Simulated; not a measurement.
**GeP2 (triplet): B2PLYP, RPA-PBE over vertical spin and charge gaps, cc-pVTZ**

How well do these functionals follow the top wave-function level for GeP2 (triplet) over vertical spin and charge gaps?

Program: an electronic-structure code, Gaussian basis. Level of theory: cc-pVTZ, all electrons in the functionals, frozen cores in the correlation of double hybrids and RPA. These are calculated values, not measurements.

The runs, in order: B2PLYP, RPA-PBE, at charge 0, triplet; charge 0, singlet; charge 0, quintet; charge 1, doublet; charge 1, quartet.

5 further runs of the same task are left out: 1 for a known fault of the program, 4 set aside as unsound or not needed.

## Step 1: The geometry

The geometry is a PBE0/def2-TZVP stationary point (not a proven minimum). No spin-orbit coupling is included. The filled d shell of Ge may be among the frozen orbitals whatever the setting's name suggests; the logs give the count.

3 atoms, charge 0, spin multiplicity 3.

Atoms are counted from 1 here; the program's logs count them from 0.

Bond lengths: Ge1–P2 2.182 Å, P2–P3 1.952 Å. Angles: Ge1–P2–P3 180.0°.

No dispersion term is added.

The geometry shown and the zero of energy belong to the point charge 0, triplet. The yardstick, UCCSD(T), and other wave-function levels (R restricted, U unrestricted, valence and pair active spaces) come from earlier runs.

## Step 2: B2PLYP, charge 0, triplet

in.yaml reads:

```yaml
crystal:
  periodic: [false, false, false]
  atoms:
    - {symbol: Ge, position_ang: [0.000000, 0.000000, 2.105092]}
    - {symbol: P, position_ang: [0.000000, 0.000000, -0.076447]}
    - {symbol: P, position_ang: [0.000000, 0.000000, -2.028645]}
basis:
  gaussian: {orbitals: cc-pVTZ}
magnetization: {spin_polarized: true, initial_magnetization: 2}
hamiltonian: {xc: {name: B2PLYP}}
correlation: {electrons: outside_noble_gas}
```

Run with:

```bash
$ dft run in.yaml --threads 2 --pin off --events-out ev --progress --plain --max-ram 24576MiB --backend cuda --devices 0, --max-vram 18GiB
```

Log:

```text
Functional definition: B2PLYP
  name "B2PLYP"
  cite "Grimme, J. Chem. Phys. 124, 034108 (2006) doi:10.1063/1.2148954"
  cite "Becke, Phys. Rev. A 38, 3098 (1988) doi:10.1103/PhysRevA.38.3098"
  cite "Lee, Yang & Parr, Phys. Rev. B 37, 785 (1988) doi:10.1103/PhysRevB.37.785"
  parameter a = 0.53
  parameter c = 0.27
  exchange = (1 - a)*b88_x + a*exact_x
  correlation = (1 - c)*lyp_c + c*(mp2_os + mp2_ss)
687 factors; integrals over basis functions are off by at most 1.1e-3 eV
mean field evaluation 1: about -75073.0472 eV, gradient 1.3e1 eV
mean field evaluation 2: about -75073.1864 eV, gradient 1.3e1 eV
mean field evaluation 4: about -75074.6700 eV, gradient 2.7e0 eV
mean field evaluation 8: about -75074.8196 eV, gradient 8.2e-1 eV
mean field evaluation 16: about -75074.8532 eV, gradient 3.6e-3 eV
mean field -75074.85324747 eV, -2758.9499692814 hartree, gradient 8.1e-6 eV, S^2 2.178436; 0 other end points of the search recorded, 0 dependent functions left out
24 core orbitals not correlated: weight in the atoms' cores, before any rotation towards them, 0.999 or more for the frozen orbitals, at most 0.000 for the correlated occupied ones
reference -75074.85338091 eV, -2758.9499741853 hartree; 8, 6 occupied and 79, 81 virtual orbitals, 687 factors
second order -12.06152555 eV of doubles, -0.00000000 eV of singles
Total energy: -75078.10999281 eV, -2759.0696524651 hartree
```

It took 3.6 s on 1 × H100 (card shared with other runs) with 2 threads of AMD EPYC 7R13, shared host; peak host memory 0.78 GiB.

From the report: ⟨S²⟩ of the determinant 2.178 (pure triplet: 2.00).

## Step 3: B2PLYP, charge 0, singlet

in.yaml: that of step 2 with these lines changed.

```diff
@@ -8,3 +8,3 @@
   gaussian: {orbitals: cc-pVTZ}
-magnetization: {spin_polarized: true, initial_magnetization: 2}
+magnetization: {spin_polarized: true, initial_magnetization: 0}
 hamiltonian: {xc: {name: B2PLYP}}
```

Run with:

```bash
$ dft run in.yaml --threads 1 --pin off --events-out ev --progress --plain --max-ram 4096MiB --backend cpu
```

Log:

```text
Functional definition: B2PLYP
  name "B2PLYP"
  cite "Grimme, J. Chem. Phys. 124, 034108 (2006) doi:10.1063/1.2148954"
  cite "Becke, Phys. Rev. A 38, 3098 (1988) doi:10.1103/PhysRevA.38.3098"
  cite "Lee, Yang & Parr, Phys. Rev. B 37, 785 (1988) doi:10.1103/PhysRevB.37.785"
  parameter a = 0.53
  parameter c = 0.27
  exchange = (1 - a)*b88_x + a*exact_x
  correlation = (1 - c)*lyp_c + c*(mp2_os + mp2_ss)
687 factors; integrals over basis functions are off by at most 1.1e-3 eV
mean field evaluation 1: about -75072.5837 eV, gradient 1.2e1 eV
mean field evaluation 2: about -75072.7147 eV, gradient 1.2e1 eV
mean field evaluation 4: about -75073.8659 eV, gradient 2.8e0 eV
mean field evaluation 8: about -75073.9317 eV, gradient 2.5e-1 eV
mean field evaluation 16: about -75073.9328 eV, gradient 3.4e-4 eV
mean field evaluation 32: about -75074.5980 eV, gradient 2.1e-4 eV
mean field evaluation 64: about -75073.9327 eV, gradient 1.1e-2 eV
mean field evaluation 96: about -75073.9328 eV, gradient 1.8e-6 eV
mean field -75074.59796035 eV, -2758.9405876528 hartree, gradient 4.4e-6 eV, S^2 1.107848; 6 other end points of the search recorded, 0 dependent functions left out
24 core orbitals not correlated: weight in the atoms' cores, before any rotation towards them, 0.999 or more for the frozen orbitals, at most 0.000 for the correlated occupied ones
reference -75074.59809333 eV, -2758.9405925395 hartree; 7, 7 occupied and 80, 80 virtual orbitals, 687 factors
second order -12.43447005 eV of doubles, -0.00000000 eV of singles
Total energy: -75077.95540024 eV, -2759.0639712929 hartree
```

Wall time 25 s (1 thread of AMD EPYC 7R13, shared host); peak memory 0.31 GiB.

From the report: ⟨S²⟩ of the determinant 1.108 (pure singlet: 0.00). The determinant is far from a pure spin state, so its energy mixes those of several spin states (harmless only where they are near-degenerate, as at dissociation).

From charge 0, triplet: +14.9 kJ/mol.

## Step 4: B2PLYP, charge 0, quintet

in.yaml: that of step 3 with these lines changed.

```diff
@@ -8,3 +8,3 @@
   gaussian: {orbitals: cc-pVTZ}
-magnetization: {spin_polarized: true, initial_magnetization: 0}
+magnetization: {spin_polarized: true, initial_magnetization: 4}
 hamiltonian: {xc: {name: B2PLYP}}
```

Run with:

```bash
$ dft run in.yaml --threads 2 --pin off --events-out ev --progress --plain --max-ram 24576MiB --backend cuda --devices 0, --max-vram 18GiB
```

Log:

```text
Functional definition: B2PLYP
  name "B2PLYP"
  cite "Grimme, J. Chem. Phys. 124, 034108 (2006) doi:10.1063/1.2148954"
  cite "Becke, Phys. Rev. A 38, 3098 (1988) doi:10.1103/PhysRevA.38.3098"
  cite "Lee, Yang & Parr, Phys. Rev. B 37, 785 (1988) doi:10.1103/PhysRevB.37.785"
  parameter a = 0.53
  parameter c = 0.27
  exchange = (1 - a)*b88_x + a*exact_x
  correlation = (1 - c)*lyp_c + c*(mp2_os + mp2_ss)
687 factors; integrals over basis functions are off by at most 1.1e-3 eV
mean field evaluation 1: about -75069.2225 eV, gradient 1.2e1 eV
mean field evaluation 2: about -75069.3717 eV, gradient 1.1e1 eV
mean field evaluation 4: about -75070.4767 eV, gradient 3.1e0 eV
mean field evaluation 8: about -75070.6300 eV, gradient 6.4e-1 eV
mean field evaluation 16: about -75070.6710 eV, gradient 2.5e-2 eV
mean field evaluation 32: about -75071.6195 eV, gradient 5.6e-3 eV
mean field evaluation 64: about -75071.2474 eV, gradient 5.6e-1 eV
mean field evaluation 96: about -75071.6189 eV, gradient 1.4e-1 eV
mean field -75071.61947025 eV, -2758.8311301603 hartree, gradient 1.8e-6 eV, S^2 6.056526; 11 other end points of the search recorded, 0 dependent functions left out
24 core orbitals not correlated: weight in the atoms' cores, before any rotation towards them, 0.999 or more for the frozen orbitals, at most 0.001 for the correlated occupied ones
reference -75071.61960470 eV, -2758.8311351013 hartree; 9, 5 occupied and 78, 82 virtual orbitals, 687 factors
second order -10.35379941 eV of doubles, -0.00000000 eV of singles
Total energy: -75074.41513054 eV, -2758.9338687810 hartree
```

Run time: 4.6 s. Hardware: 1 × H100 (card shared with other runs) with 2 threads of AMD EPYC 7R13, shared host; peak host memory 0.77 GiB.

From the report: ⟨S²⟩ of the determinant 6.057 (pure quintet: 6.00).

From charge 0, triplet: +356.5 kJ/mol.

## Step 5: B2PLYP, charge 1, doublet

in.yaml: that of step 4 with these lines changed.

```diff
@@ -8,3 +8,4 @@
   gaussian: {orbitals: cc-pVTZ}
-magnetization: {spin_polarized: true, initial_magnetization: 4}
+total_charge: 1
+magnetization: {spin_polarized: true, initial_magnetization: 1}
 hamiltonian: {xc: {name: B2PLYP}}
```

Same command.

Log:

```text
Functional definition: B2PLYP
  name "B2PLYP"
  cite "Grimme, J. Chem. Phys. 124, 034108 (2006) doi:10.1063/1.2148954"
  cite "Becke, Phys. Rev. A 38, 3098 (1988) doi:10.1103/PhysRevA.38.3098"
  cite "Lee, Yang & Parr, Phys. Rev. B 37, 785 (1988) doi:10.1103/PhysRevB.37.785"
  parameter a = 0.53
  parameter c = 0.27
  exchange = (1 - a)*b88_x + a*exact_x
  correlation = (1 - c)*lyp_c + c*(mp2_os + mp2_ss)
687 factors; integrals over basis functions are off by at most 1.1e-3 eV
mean field evaluation 1: about -75062.9918 eV, gradient 2.2e1 eV
mean field evaluation 2: about -75063.1585 eV, gradient 2.2e1 eV
mean field evaluation 4: about -75066.5114 eV, gradient 8.1e0 eV
mean field evaluation 8: about -75067.1089 eV, gradient 6.2e-1 eV
mean field evaluation 16: about -75067.1493 eV, gradient 1.1e-1 eV
mean field evaluation 32: about -75067.1532 eV, gradient 3.8e-5 eV
mean field -75067.15324150 eV, -2758.6669992813 hartree, gradient 6.3e-6 eV, S^2 0.969069; 2 other end points of the search recorded, 0 dependent functions left out
24 core orbitals not correlated: weight in the atoms' cores, before any rotation towards them, 0.999 or more for the frozen orbitals, at most 0.000 for the correlated occupied ones
reference -75067.15337340 eV, -2758.6670041283 hartree; 7, 6 occupied and 80, 81 virtual orbitals, 687 factors
second order -11.62589108 eV of doubles, -0.00000000 eV of singles
Total energy: -75070.29236399 eV, -2758.7823599049 hartree
```

It took 4.6 s on 1 × H100 (card shared with other runs) with 2 threads of AMD EPYC 7R13, shared host; peak host memory 0.78 GiB.

From the report: ⟨S²⟩ of the determinant 0.969 (pure doublet: 0.75).

From charge 0, triplet: +754.3 kJ/mol.

## Step 6: B2PLYP, charge 1, quartet

in.yaml: that of step 5 with these lines changed.

```diff
@@ -9,3 +9,3 @@
 total_charge: 1
-magnetization: {spin_polarized: true, initial_magnetization: 1}
+magnetization: {spin_polarized: true, initial_magnetization: 3}
 hamiltonian: {xc: {name: B2PLYP}}
```

The command is unchanged.

Log:

```text
Functional definition: B2PLYP
  name "B2PLYP"
  cite "Grimme, J. Chem. Phys. 124, 034108 (2006) doi:10.1063/1.2148954"
  cite "Becke, Phys. Rev. A 38, 3098 (1988) doi:10.1103/PhysRevA.38.3098"
  cite "Lee, Yang & Parr, Phys. Rev. B 37, 785 (1988) doi:10.1103/PhysRevB.37.785"
  parameter a = 0.53
  parameter c = 0.27
  exchange = (1 - a)*b88_x + a*exact_x
  correlation = (1 - c)*lyp_c + c*(mp2_os + mp2_ss)
687 factors; integrals over basis functions are off by at most 1.1e-3 eV
mean field evaluation 1: about -75057.9914 eV, gradient 2.8e1 eV
mean field evaluation 2: about -75058.1819 eV, gradient 2.7e1 eV
mean field evaluation 4: about -75064.1270 eV, gradient 8.2e0 eV
mean field evaluation 8: about -75064.9402 eV, gradient 4.1e-1 eV
mean field evaluation 16: about -75064.9620 eV, gradient 4.4e-2 eV
mean field evaluation 32: about -75064.9623 eV, gradient 4.9e-5 eV
mean field evaluation 64: about -75057.9914 eV, gradient 2.8e1 eV
mean field evaluation 96: about -75061.8625 eV, gradient 1.3e1 eV
mean field evaluation 128: about -75062.5027 eV, gradient 2.3e0 eV
mean field -75065.71056913 eV, -2758.6139820496 hartree, gradient 9.8e-7 eV, S^2 3.814779; 9 other end points of the search recorded, 0 dependent functions left out
24 core orbitals not correlated: weight in the atoms' cores, before any rotation towards them, 0.999 or more for the frozen orbitals, at most 0.000 for the correlated occupied ones
reference -75065.71070203 eV, -2758.6139869333 hartree; 8, 5 occupied and 79, 82 virtual orbitals, 687 factors
second order -10.35444339 eV of doubles, -0.00000000 eV of singles
Total energy: -75068.50640174 eV, -2758.7167270028 hartree
```

Run time: 24 s. Hardware: 1 × H100 (card shared with other runs) with 2 threads of AMD EPYC 7R13, shared host; peak host memory 0.79 GiB.

From the report: ⟨S²⟩ of the determinant 3.815 (pure quartet: 3.75).

From charge 0, triplet: +926.6 kJ/mol.

(Part 1 of 2 ends here.)
